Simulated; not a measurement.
# Si2Mo: properties at the relaxed cell, part 3 of 4

The task, for Si2Mo: relax it again with other functionals.

DFT PBE, scalar-relativistic, plane waves, PAW. Earlier steps stand in the parts before. Steps at another level of theory say so in their titles or inputs.

### Step 4. Relaxing with LDA

File input.yaml:

```yaml
crystal:
  lattice:
    - [4.6130378836, 0.0, 0.0]
    - [-2.3065189418, 3.9950079958, 0.0]
    - [0.0, 0.0, 6.6094224731]
  atoms:
    - { symbol: Si, position: [0.1639792765, 0.8360207235, 0.8333333333] }
    - { symbol: Si, position: [0.327958553, 0.1639792765, 0.1666666667] }
    - { symbol: Si, position: [0.8360207235, 0.672041447, 0.5] }
    - { symbol: Si, position: [0.8360207235, 0.1639792765, 0.8333333333] }
    - { symbol: Si, position: [0.672041447, 0.8360207235, 0.1666666667] }
    - { symbol: Si, position: [0.1639792765, 0.327958553, 0.5] }
    - { symbol: Mo, position: [0.5, 0.0, 0.5] }
    - { symbol: Mo, position: [0.0, 0.5, 0.1666666667] }
    - { symbol: Mo, position: [0.5, 0.5, 0.8333333333] }
basis:
  ecutwfc: 420
kpoints:
  mp_grid: { grid: [9, 9, 6] }
hamiltonian:
  xc: lda
scf:
  occupations: { method: gaussian, width: 0.01 }
output:
  forces: true
  stress: true
  eigenvalues: true
relax:
  adjacent_minimum: "off"
  f_tol: 0.005
  max_steps: 50
  cell: { stress_tol: 0.05 }
```

Run with:

```
dft run input.yaml --threads 2 --pin off --max-ram 5120MiB --backend cpu --events-out ev --progress --plain --runs-dir out
```

The log of the run:

```text
Warning: RAYON_NUM_THREADS=2 ignored (pool sized by the plan → 2); use --threads N
Engine: dft, aarch64-unknown-linux-gnu
Pseudopotentials: kind: paw
Pseudopotential: Si, paw, valence charge 4, recommended cutoff 420 eV (normal), Si.paw
Pseudopotential: Mo, paw, valence charge 14, recommended cutoff 420 eV (normal), Mo.paw
Functional definition: SPW92
  exchange = slater_x
  correlation = pw_c
Crystal: 9 atoms, lattice volume = 121.806 Å³
Basis set: ecut = 420 eV, 2405 PW (Γ)
Bands: 42, of which v1, the nominal top of the filled ones, is band 33 counted from 1 (32 counted from 0)
Symmetry: 12 space group operations
Space group: P6222 (ITA 180), of the structure as read, at distance tolerance 5.0e-5 Å
k-points: 48 of 486 (time reversal used)
Non-local potential: Si, projectors of the file, l = 0: 2, l = 1: 2, l = 2: 2
Non-local potential: Mo, projectors of the file, l = 0: 3, l = 1: 2, l = 2: 2, l = 3: 1
PAW form: soft (Blöchl's): semilocal exchange-correlation on the pseudo side does not see the compensation charge
PAW frozen core: Si, regenerated for the run's functional, and the local potential with it (the file was generated under x = pbe(κ = 0.804, μ = 0.2195149727645171), c = pbe(β = 0.06672455060314922))
PAW frozen core: Mo, regenerated for the run's functional, and the local potential with it (the file was generated under x = pbe(κ = 0.804, μ = 0.2195149727645171), c = pbe(β = 0.06672455060314922))
PAW one-centre angular grid: Si, 110 points (default); XC on 64 Gauss nodes
PAW one-centre angular grid: Mo, 590 points (default); XC on 64 Gauss nodes
Initial density: superposition of atomic densities (neutral atoms: chi_scale 0, normalization atom), corrected by the library's trained network
Initial wavefunctions: pseudopotential atomic-orbital guess
Functional: x = slater, c = lda
SCF iter   1: F=—  HF=-18185.409750 eV  |F-HF|=—  |Δ(HF+E_count)|=         —  Δρ=8.03e-3  dr2=6.06e-2  ethr=1.77e-3  ⟨swp⟩=6.9  Hψ=8654  notcnv=0
preconditioner: auto → Resta (q_TF=auto, 2.463 Å⁻¹)  ε∞=10.5  [insulator: Δε(μ)=0.181 eV  Ē_g=7.069 eV  σ=0.010 eV  W_gap=1.00  n_scr=22 (ndim 8)  ℏωp=21.8 eV  f_vac=0.000  D(μ)=0.00/eV (n_scr^D=0)  ε∞_Penn≈10.5]
SCF iter   2: F=—  HF=-18185.402226 eV  |F-HF|=—  |Δ(HF+E_count)|=   7.52e-3  Δρ=4.22e-3  dr2=1.31e-2  ethr=9.18e-5  ⟨swp⟩=2.0  Hψ=2711  notcnv=0  defer=124
SCF iter   3: F=—  HF=-18185.399793 eV  |F-HF|=—  |Δ(HF+E_count)|=   2.43e-3  Δρ=6.31e-4  dr2=4.15e-4  ethr=1.99e-5  ⟨swp⟩=2.6  Hψ=2980  notcnv=0  defer=126
SCF iter   4: F=—  HF=-18185.399691 eV  |F-HF|=—  |Δ(HF+E_count)|=   1.02e-4  Δρ=9.57e-5  dr2=6.04e-6  ethr=6.30e-7  ⟨swp⟩=2.4  Hψ=2822  notcnv=0  defer=126
SCF iter   5: F=—  HF=-18185.399693 eV  |F-HF|=—  |Δ(HF+E_count)|=   2.13e-6  Δρ=1.09e-5  dr2=9.53e-8  ethr=9.15e-9  ⟨swp⟩=2.2  Hψ=2766  notcnv=0  defer=126
SCF iter   6: F=-18185.399693 eV  HF=-18185.399693 eV  |F-HF|=3.17e-10  |Δ(HF+E_count)|=   1.04e-8  Δρ=1.79e-6  dr2=2.18e-9  ethr=1.44e-10  ⟨swp⟩=7.6  Hψ=7809  notcnv=0
SCF 1 converged in 6 iterations: F = -18185.399693 eV  dr2 = 2.18e-9
relax step   1: F+E_penalty+E_count = -18185.39969264 eV  Δ(F+E_penalty+E_count) = +0.000e0 eV  max|allowed force component| = 4.654e-2 eV/Å  Δτ_max = 0.0000 Å  P = -8.198 GPa  Ω = 121.806 Å³  (6 SCF iters, dr2 threshold 1.00e-7 eV, accepted)
Crystal: 9 atoms, lattice volume = 115.618 Å³
Basis set: ecut = 420 eV, 2271 PW (Γ)
Initial density: handed on by an earlier stage of this run
Initial wavefunctions: those handed on with the density
iter 1 solved again at ethr=2.02e-5 eV; its pass at ethr=3.10e-3 eV (dr2=1.33e-2 eV) is discarded
SCF iter   1: F=—  HF=-18185.513359 eV  |F-HF|=—  |Δ(HF+E_count)|=         —  Δρ=3.20e-3  dr2=1.29e-2  ethr=2.02e-5  ⟨swp⟩=3.2  Hψ=9977  notcnv=0
preconditioner: auto → Resta (q_TF=auto, 2.485 Å⁻¹)  ε∞=10.1  [insulator: Δε(μ)=0.146 eV  Ē_g=7.428 eV  σ=0.010 eV  W_gap=1.00  n_scr=22 (ndim 8)  ℏωp=22.4 eV  f_vac=0.000  D(μ)=0.00/eV (n_scr^D=0)  ε∞_Penn≈10.1]
SCF iter   2: F=—  HF=-18185.510646 eV  |F-HF|=—  |Δ(HF+E_count)|=   2.71e-3  Δρ=1.74e-3  dr2=2.90e-3  ethr=1.95e-5  ⟨swp⟩=2.0  Hψ=2467  notcnv=0
SCF iter   3: F=—  HF=-18185.510007 eV  |F-HF|=—  |Δ(HF+E_count)|=   6.39e-4  Δρ=2.36e-4  dr2=3.71e-5  ethr=4.39e-6  ⟨swp⟩=2.0  Hψ=2985  notcnv=0
SCF iter   4: F=—  HF=-18185.510010 eV  |F-HF|=—  |Δ(HF+E_count)|=   3.62e-6  Δρ=3.54e-5  dr2=1.08e-6  ethr=5.62e-8  ⟨swp⟩=3.0  Hψ=3906  notcnv=0
iter 5 did not close the SCF: its close was put off for the readings that it lacked (scf_convergence_deferred on its scf_iter line)
SCF iter   5: F=-18185.510010 eV  HF=-18185.510010 eV  |F-HF|=1.28e-7  |Δ(HF+E_count)|=   1.90e-7  Δρ=9.45e-6  dr2=1.43e-7  ethr=1.64e-9  ⟨swp⟩=2.0  Hψ=3600  notcnv=0
SCF iter   6: F=-18185.510010 eV  HF=-18185.510010 eV  |F-HF|=2.33e-9  |Δ(HF+E_count)|=   3.07e-8  Δρ=1.46e-6  dr2=2.95e-9  ethr=2.17e-10  ⟨swp⟩=1.7  Hψ=5795  notcnv=0
SCF 2 converged in 6 iterations: F = -18185.510010 eV  dr2 = 2.95e-9
relax step   2: F+E_penalty+E_count = -18185.51000996 eV  Δ(F+E_penalty+E_count) = -1.103e-1 eV  max|allowed force component| = 7.889e-2 eV/Å  Δτ_max = 0.0063 Å  P = +3.073 GPa  Ω = 115.618 Å³  energy of the carried Pulay correction = +1.618e-3 eV  (6 SCF iters, dr2 threshold 9.00e-7 eV, accepted)
Crystal: 9 atoms, lattice volume = 117.245 Å³
Basis set: ecut = 420 eV, 2307 PW (Γ)
iter 1 solved again at ethr=1.27e-6 eV; its pass at ethr=3.10e-3 eV (dr2=8.36e-4 eV) is discarded
SCF iter   1: F=—  HF=-18185.525053 eV  |F-HF|=—  |Δ(HF+E_count)|=         —  Δρ=8.63e-4  dr2=8.69e-4  ethr=1.27e-6  ⟨swp⟩=3.1  Hψ=9539  notcnv=0
preconditioner: auto → Resta (q_TF=auto, 2.479 Å⁻¹)  ε∞=10.2  [insulator: Δε(μ)=0.156 eV  Ē_g=7.327 eV  σ=0.010 eV  W_gap=1.00  n_scr=22 (ndim 8)  ℏωp=22.2 eV  f_vac=0.000  D(μ)=0.00/eV (n_scr^D=0)  ε∞_Penn≈10.2]
SCF iter   2: F=—  HF=-18185.524864 eV  |F-HF|=—  |Δ(HF+E_count)|=   1.89e-4  Δρ=4.76e-4  dr2=2.09e-4  ethr=1.27e-6  ⟨swp⟩=1.1  Hψ=2020  notcnv=0
SCF iter   3: F=—  HF=-18185.524813 eV  |F-HF|=—  |Δ(HF+E_count)|=   5.05e-5  Δρ=6.04e-5  dr2=2.66e-6  ethr=3.17e-7  ⟨swp⟩=2.0  Hψ=2647  notcnv=0
iter 4 did not close the SCF: its close was put off for the readings that it lacked (scf_convergence_deferred on its scf_iter line)
SCF iter   4: F=-18185.524813 eV  HF=-18185.524813 eV  |F-HF|=2.48e-8  |Δ(HF+E_count)|=   2.49e-8  Δρ=9.24e-6  dr2=6.49e-8  ethr=4.02e-9  ⟨swp⟩=2.7  Hψ=3533  notcnv=0
iter 5 did not close the SCF: its close was put off for the readings that it lacked (scf_convergence_deferred on its scf_iter line)
SCF iter   5: F=-18185.524813 eV  HF=-18185.524813 eV  |F-HF|=4.66e-9  |Δ(HF+E_count)|=   7.69e-9  Δρ=1.86e-6  dr2=5.34e-9  ethr=9.83e-11  ⟨swp⟩=2.0  Hψ=3575  notcnv=0
SCF iter   6: F=-18185.524813 eV  HF=-18185.524813 eV  |F-HF|=1.09e-11  |Δ(HF+E_count)|=   1.13e-9  Δρ=2.03e-7  dr2=3.35e-11  ethr=8.10e-12  ⟨swp⟩=1.1  Hψ=5826  notcnv=0
SCF 3 converged in 6 iterations: F = -18185.524813 eV  dr2 = 3.35e-11
relax step   3: F+E_penalty+E_count = -18185.52481315 eV  Δ(F+E_penalty+E_count) = -1.480e-2 eV  max|allowed force component| = 9.690e-3 eV/Å  Δτ_max = 0.0037 Å  P = -0.217 GPa  Ω = 117.245 Å³  energy of the carried Pulay correction = +1.184e-3 eV  (6 SCF iters, dr2 threshold 9.00e-7 eV, accepted)
Crystal: 9 atoms, lattice volume = 117.140 Å³
iter 1 solved again at ethr=6.72e-8 eV; its pass at ethr=3.10e-3 eV (dr2=4.44e-5 eV) is discarded
SCF iter   1: F=—  HF=-18185.524909 eV  |F-HF|=—  |Δ(HF+E_count)|=         —  Δρ=1.45e-4  dr2=4.66e-5  ethr=6.72e-8  ⟨swp⟩=2.1  Hψ=8953  notcnv=0
preconditioner: auto → Resta (q_TF=auto, 2.480 Å⁻¹)  ε∞=10.2  [insulator: Δε(μ)=0.153 eV  Ē_g=7.335 eV  σ=0.010 eV  W_gap=1.00  n_scr=22 (ndim 8)  ℏωp=22.2 eV  f_vac=0.000  D(μ)=0.00/eV (n_scr^D=0)  ε∞_Penn≈10.2]
SCF iter   2: F=—  HF=-18185.524899 eV  |F-HF|=—  |Δ(HF+E_count)|=   9.47e-6  Δρ=7.54e-5  dr2=1.18e-5  ethr=6.72e-8  ⟨swp⟩=1.8  Hψ=2483  notcnv=0
SCF iter   3: F=—  HF=-18185.524896 eV  |F-HF|=—  |Δ(HF+E_count)|=   3.60e-6  Δρ=1.01e-5  dr2=1.94e-7  ethr=1.78e-8  ⟨swp⟩=2.0  Hψ=2876  notcnv=0
iter 4 did not close the SCF: its close was put off for the readings that it lacked (scf_convergence_deferred on its scf_iter line)
SCF iter   4: F=-18185.524896 eV  HF=-18185.524896 eV  |F-HF|=9.50e-10  |Δ(HF+E_count)|=   4.79e-8  Δρ=2.36e-6  dr2=3.78e-9  ethr=2.94e-10  ⟨swp⟩=2.0  Hψ=2941  notcnv=0
iter 5 did not close the SCF: its close was put off for the readings that it lacked (scf_convergence_deferred on its scf_iter line)
SCF iter   5: F=-18185.524896 eV  HF=-18185.524896 eV  |F-HF|=1.09e-11  |Δ(HF+E_count)|=  3.06e-10  Δρ=2.44e-7  dr2=4.71e-11  ethr=5.73e-12  ⟨swp⟩=2.5  Hψ=3036  notcnv=0
SCF iter   6: F=-18185.524896 eV  HF=-18185.524896 eV  |F-HF|=0.00e0  |Δ(HF+E_count)|=  7.28e-12  Δρ=3.15e-8  dr2=9.51e-13  ethr=1.00e-12  ⟨swp⟩=1.0  Hψ=4224  notcnv=0
SCF 4 converged in 6 iterations: F = -18185.524896 eV  dr2 = 9.51e-13
relax step   4: F+E_penalty+E_count = -18185.52489581 eV  Δ(F+E_penalty+E_count) = -8.266e-5 eV  max|allowed force component| = 1.444e-2 eV/Å  Δτ_max = 0.0015 Å  P = -0.016 GPa  Ω = 117.140 Å³  energy of the carried Pulay correction = +1.212e-3 eV  (6 SCF iters, dr2 threshold 1.19e-7 eV, accepted)
Crystal: 9 atoms, lattice volume = 117.132 Å³
Basis set: ecut = 420 eV, 2283 PW (Γ)
iter 1 solved again at ethr=1.36e-8 eV; its pass at ethr=3.10e-3 eV (dr2=8.99e-6 eV) is discarded
SCF iter   1: F=—  HF=-18185.524940 eV  |F-HF|=—  |Δ(HF+E_count)|=         —  Δρ=7.29e-5  dr2=9.68e-6  ethr=1.36e-8  ⟨swp⟩=2.1  Hψ=8946  notcnv=0
preconditioner: auto → Resta (q_TF=auto, 2.480 Å⁻¹)  ε∞=10.2  [insulator: Δε(μ)=0.154 eV  Ē_g=7.335 eV  σ=0.010 eV  W_gap=1.00  n_scr=22 (ndim 8)  ℏωp=22.2 eV  f_vac=0.000  D(μ)=0.00/eV (n_scr^D=0)  ε∞_Penn≈10.2]
SCF iter   2: F=—  HF=-18185.524938 eV  |F-HF|=—  |Δ(HF+E_count)|=   2.09e-6  Δρ=3.86e-5  dr2=2.70e-6  ethr=1.36e-8  ⟨swp⟩=1.2  Hψ=2101  notcnv=0
SCF iter   3: F=—  HF=-18185.524937 eV  |F-HF|=—  |Δ(HF+E_count)|=   9.54e-7  Δρ=4.89e-6  dr2=4.85e-8  ethr=4.10e-9  ⟨swp⟩=2.0  Hψ=2891  notcnv=0
iter 4 did not close the SCF: its close was put off for the readings that it lacked (scf_convergence_deferred on its scf_iter line)
SCF iter   4: F=-18185.524937 eV  HF=-18185.524937 eV  |F-HF|=3.02e-10  |Δ(HF+E_count)|=   1.45e-8  Δρ=1.25e-6  dr2=1.10e-9  ethr=7.36e-11  ⟨swp⟩=2.0  Hψ=2949  notcnv=0
iter 5 did not close the SCF: its close was put off for the readings that it lacked (scf_convergence_deferred on its scf_iter line)
SCF iter   5: F=-18185.524937 eV  HF=-18185.524937 eV  |F-HF|=1.46e-11  |Δ(HF+E_count)|=  1.38e-10  Δρ=1.75e-7  dr2=3.64e-11  ethr=1.67e-12  ⟨swp⟩=2.6  Hψ=3043  notcnv=0
SCF iter   6: F=-18185.524937 eV  HF=-18185.524937 eV  |F-HF|=1.09e-11  |Δ(HF+E_count)|=  3.64e-12  Δρ=2.91e-8  dr2=1.18e-12  ethr=1.00e-12  ⟨swp⟩=1.0  Hψ=4225  notcnv=0
SCF 5 converged in 6 iterations: F = -18185.524937 eV  dr2 = 1.18e-12
relax step   5: F+E_penalty+E_count = -18185.52493695 eV  Δ(F+E_penalty+E_count) = -4.114e-5 eV  max|allowed force component| = 2.426e-4 eV/Å  Δτ_max = 0.0009 Å  P = -0.000 GPa  Ω = 117.132 Å³  energy of the carried Pulay correction = +1.214e-3 eV  (6 SCF iters, dr2 threshold 1.30e-8 eV, accepted)
Initial wavefunctions: pseudopotential atomic-orbital guess (no wavefunctions were taken with the density)
iter 1 solved again at ethr=1.89e-7 eV; its pass at ethr=3.10e-3 eV (dr2=1.24e-4 eV) is discarded
SCF iter   1: F=—  HF=-18185.523984 eV  |F-HF|=—  |Δ(HF+E_count)|=         —  Δρ=2.87e-5  dr2=8.05e-8  ethr=1.89e-7  ⟨swp⟩=3.4  Hψ=14236  notcnv=0
eigensolver tolerance schedule: the retry pair's looser diagonalisation over-reported the residual by 1544.45 of it (diagonalisation noise at 0.10 of the residual, at the tolerance the schedule requests for it); recorded, not acted on — ethr = c·dr2/N_el stays at c = 1.0e-1
SCF iter   2: F=—  HF=-18185.523983 eV  |F-HF|=—  |Δ(HF+E_count)|=   9.07e-7  Δρ=1.50e-5  dr2=2.14e-8  ethr=1.22e-10  ⟨swp⟩=2.1  Hψ=3503  notcnv=0
SCF iter   3: F=—  HF=-18185.523983 eV  |F-HF|=—  |Δ(HF+E_count)|=   7.88e-8  Δρ=3.67e-7  dr2=1.08e-10  ethr=3.25e-11  ⟨swp⟩=2.0  Hψ=3599  notcnv=0
iter 4 did not close the SCF: its close was put off for the readings that it lacked (scf_convergence_deferred on its scf_iter line)
SCF iter   4: F=-18185.523983 eV  HF=-18185.523983 eV  |F-HF|=3.27e-11  |Δ(HF+E_count)|=  7.28e-12  Δρ=1.33e-7  dr2=2.45e-11  ethr=1.00e-12  ⟨swp⟩=2.9  Hψ=3453  notcnv=0
iter 5 did not close the SCF: its close was put off for the readings that it lacked (scf_convergence_deferred on its scf_iter line)
SCF iter   5: F=-18185.523983 eV  HF=-18185.523983 eV  |F-HF|=0.00e0  |Δ(HF+E_count)|=  1.46e-11  Δρ=2.94e-8  dr2=9.97e-13  ethr=1.00e-12  ⟨swp⟩=1.0  Hψ=2016  notcnv=0
iter 6 did not close the SCF: its close was put off for the readings that it lacked (scf_convergence_deferred on its scf_iter line)
SCF iter   6: F=-18185.523983 eV  HF=-18185.523983 eV  |F-HF|=7.28e-12  |Δ(HF+E_count)|=    0.00e0  Δρ=5.31e-9  dr2=2.63e-14  ethr=1.00e-12  ⟨swp⟩=1.0  Hψ=2016  notcnv=0
iter 7 did not close the SCF: its close was put off for the readings that it lacked (scf_convergence_deferred on its scf_iter line)
SCF iter   7: F=-18185.523983 eV  HF=-18185.523983 eV  |F-HF|=7.28e-12  |Δ(HF+E_count)|=  7.28e-12  Δρ=5.74e-10  dr2=5.73e-16  ethr=1.00e-12  ⟨swp⟩=1.0  Hψ=2016  notcnv=0
SCF iter   8: F=-18185.523983 eV  HF=-18185.523983 eV  |F-HF|=0.00e0  |Δ(HF+E_count)|=  7.28e-12  Δρ=1.18e-10  dr2=1.15e-17  ethr=1.00e-12  ⟨swp⟩=1.0  Hψ=4234  notcnv=0
SCF 6 converged in 8 iterations: F = -18185.523983 eV  dr2 = 1.15e-17
relax step   6: F+E_penalty+E_count = -18185.52398339 eV  Δ(F+E_penalty+E_count) = +9.536e-4 eV  max|allowed force component| = 2.494e-4 eV/Å  Δτ_max = 0.0000 Å  P = -0.017 GPa  Ω = 117.132 Å³  stress off target by 3.29e-2 GPa  SCF on the basis re-selected at this cell (its energy is not comparable with the rows above)  (8 SCF iters)
basis re-selected at this cell: Δ(F+E_penalty+E_count) = +9.536e-4 eV, ΔP = -0.016 GPa vs the last step (what re-selecting the basis moved, of the pressure what is left beyond the Pulay correction that the steps carried, after the strain that the cell walked since its last selection, with what the two solves' SCF thresholds leave and, on support functions, any second-order correction that the steps lacked; it is no measure of the basis error at this ecutwfc). This SCF's stress stands 3.29e-2 GPa from its target on what of the cell is left free (relax.cell.stress_tol is 5.00e-2 GPa) and its largest allowed force component is 2.49e-4 eV/Å (relax.f_tol is 5.00e-3 eV/Å): within both
SCF converged after 8 iterations
Free energy (F): -18185.523983 eV
Harris-Foulkes:  -18185.523983 eV  (|F-HF|=0.00e0)
Internal energy: -18185.523983 eV  (E = F + TS)
E sigma→0 (E₀):  -18185.523983 eV
Fermi energy:    16.865539 eV
--- Per-component energies (eV) ---
  E_band       = -115.897222
  E_kinetic    = 1605.576384
  E_local      = -3403.067457  (includes V_loc(G=0)·N_el)
  E_nonlocal   = 601.761276
  E_hartree    = 1266.566324
  E_xc         = -893.920559
  E_vxc        = -992.215109  (∫ρ·V_xc dr)
  E_paw        = -12186.102525  (= ΣΔE_a)
  E_vpaw       = -461.085028  (= ΣTr[D̂ρ^β])
  E_aug_tail   = 0.000064  (compensation charges beyond the density's cutoff)
  E_ewald      = -5178.261924
  E_core_change = 1.924433  (= ΣΔE_core)
  E_smearing   = -0.000000  (= −TS)
  E_closure    = 0.000000  (closes the sum)
  Σ components = -18185.523983   (vs F -18185.523983, Δ=0.00e0)
--- Forces (eV/Å), atoms counted from 1 ---
  atom   1  Si     0.00021595    -0.00012468    -0.00000000
  atom   2  Si     0.00021595     0.00012468     0.00000000
  atom   3  Si    -0.00000000    -0.00024936     0.00000000
  atom   4  Si    -0.00021595     0.00012468     0.00000000
  atom   5  Si    -0.00021595    -0.00012468    -0.00000000
  atom   6  Si    -0.00000000     0.00024936    -0.00000000
  atom   7  Mo     0.00000000     0.00000000    -0.00000000
  atom   8  Mo    -0.00000000    -0.00000000     0.00000000
  atom   9  Mo    -0.00000000    -0.00000000    -0.00000000
  max |Σ_I F_I| component: 6.06e-17 eV/Å
--- Stress (GPa, compression-positive) ---
       -0.008430      -0.000000      -0.000000
       -0.000000      -0.008430      -0.000000
       -0.000000      -0.000000      -0.032907
  P = ⅓ Tr σ = -0.0166 GPa (-0.166 kbar)
--- Band table (eV; the first three rows and the last of 48) ---
  k-point 0: bands = ["-44.1428", "-44.1087", "-44.1087", "-18.4633", "-18.4608", "-18.4608", "-18.4489", "-18.4489", "-18.3533", "-18.2901", "-18.2901", "-18.2713", "2.6420", "5.7618", "5.7618", "9.4096", "10.1362", "10.1362", "10.7205", "10.7205", "11.5196", "11.8077", "11.8077", "12.1473", "13.0859", "13.0859", "13.5169", "13.5169", "13.7855", "13.7855", "14.0879", "14.7353", "15.9864", "18.8708", "19.2578", "19.2578", "19.3909", "19.4030", "19.6671", "19.6671", "19.9126", "19.9126"]
  k-point 1: bands = ["-44.1415", "-44.1161", "-44.1027", "-18.4913", "-18.4591", "-18.4574", "-18.4399", "-18.4222", "-18.3545", "-18.3166", "-18.2795", "-18.2672", "2.7466", "4.9521", "6.5621", "9.4933", "10.0007", "10.3994", "10.4450", "11.0563", "11.0628", "11.5392", "11.6877", "11.8988", "13.3225", "13.3623", "13.3775", "13.7724", "13.8158", "13.8740", "14.2330", "14.7938", "16.2116", "18.9604", "19.0416", "19.3010", "19.3385", "19.4270", "19.4333", "19.4496", "19.7856", "19.9120"]
  k-point 2: bands = ["-44.1375", "-44.1240", "-44.0988", "-18.5107", "-18.4631", "-18.4484", "-18.4342", "-18.3796", "-18.3566", "-18.3405", "-18.3030", "-18.2519", "3.0543", "4.1948", "7.2799", "9.7290", "9.8385", "10.0609", "10.2679", "11.1461", "11.3173", "11.3751", "11.3864", "11.5776", "13.1457", "13.2081", "13.3781", "13.4842", "14.1633", "14.6241", "14.7543", "15.0118", "16.4773", "18.9414", "18.9579", "19.0112", "19.3645", "19.4394", "19.5061", "19.5574", "19.5864", "19.7212"]
  k-point 47: bands = ["-44.1308", "-44.1143", "-44.1143", "-18.5116", "-18.5014", "-18.5014", "-18.4064", "-18.4064", "-18.3821", "-18.2880", "-18.2880", "-18.2456", "5.6994", "5.6994", "5.9731", "7.0770", "7.0770", "8.4358", "10.7050", "10.9159", "10.9159", "11.7669", "12.9081", "12.9081", "13.4738", "13.4738", "13.5535", "13.6249", "14.9106", "14.9106", "15.2899", "15.2899", "16.2173", "17.4434", "18.0425", "18.0425", "18.6935", "18.6935", "18.8781", "19.1185", "19.1185", "20.1517"]
--- Relaxed structure (5 steps of the walk, 5 accepted, 1 SCFs on fresh bases) ---
  F+E_penalty+E_count = -18185.52398339 eV   max|allowed force component| = 2.494e-4 eV/Å   (the final SCF, on the basis selected at the relaxed cell)
  cell:  # Å, volume = 117.1317 Å³
    - [4.550409412547994, 0.0, -1.7922755402035748e-34]
    - [-2.275204706273997, 3.940770148886387, -3.973256868963575e-35]
    - [-2.567918697470254e-34, -2.139932247891878e-34, 6.531949196635019]
  atoms:
    - { symbol: Si, position: [0.1642274825089205, 0.8357725174910795, 0.8333333333333334] }
    - { symbol: Si, position: [0.328454965017841, 0.16422748250892047, 0.1666666666666667] }
    - { symbol: Si, position: [0.8357725174910795, 0.671545034982159, 0.5] }
    - { symbol: Si, position: [0.8357725174910795, 0.16422748250892047, 0.8333333333333334] }
    - { symbol: Si, position: [0.671545034982159, 0.8357725174910795, 0.1666666666666667] }
    - { symbol: Si, position: [0.16422748250892047, 0.32845496501784094, 0.5] }
    - { symbol: Mo, position: [0.5, 2.4123487748776383e-20, 0.5] }
    - { symbol: Mo, position: [-2.7755575615628914e-17, 0.49999999999999994, 0.1666666666666667] }
    - { symbol: Mo, position: [0.5, 0.49999999999999994, 0.8333333333333334] }
```

Wall time 71 s (2 threads of Arm Neoverse V2, shared host); peak memory 0.46 GiB.

The steps of the relaxation:

| step | energy from step 1 (eV/cell) | largest force component (eV/Å) | pressure (GPa) | volume (Å³) |
| --- | --- | --- | --- | --- |
| 1 | 0.0000 | 0.0465 | -8.20 | 121.81 |
| 2 | -0.1103 | 0.0789 | 3.07 | 115.62 |
| 3 | -0.1251 | 0.0097 | -0.22 | 117.25 |
| 4 | -0.1252 | 0.0144 | -0.02 | 117.14 |
| 5 | -0.1252 | 0.0002 | 0.00 | 117.13 |
| 6 | -0.1243 | 0.0002 | -0.02 | 117.13 |

Step 1 is the start. Step 6 repeats the geometry before it on a plane-wave basis chosen anew for that cell, so its energy need not be comparable with the rows above.

|  | before | after | change |
| --- | --- | --- | --- |
| a (Å) | 4.613 | 4.550 | -1.4 % |
| b (Å) | 4.613 | 4.550 | -1.4 % |
| c (Å) | 6.609 | 6.532 | -1.2 % |
| volume (Å³/atom) | 13.53 | 13.01 | -3.8 % |
| shortest distance (Å) | 2.563 | 2.533 | -1.2 % |
| space group (0.01 Å) | P6_222 | P6_222 | same |

Forces and stress were held to the start's 12 operations: a distortion of lower symmetry was not tested.

(Part 3 of 4 ends here.)
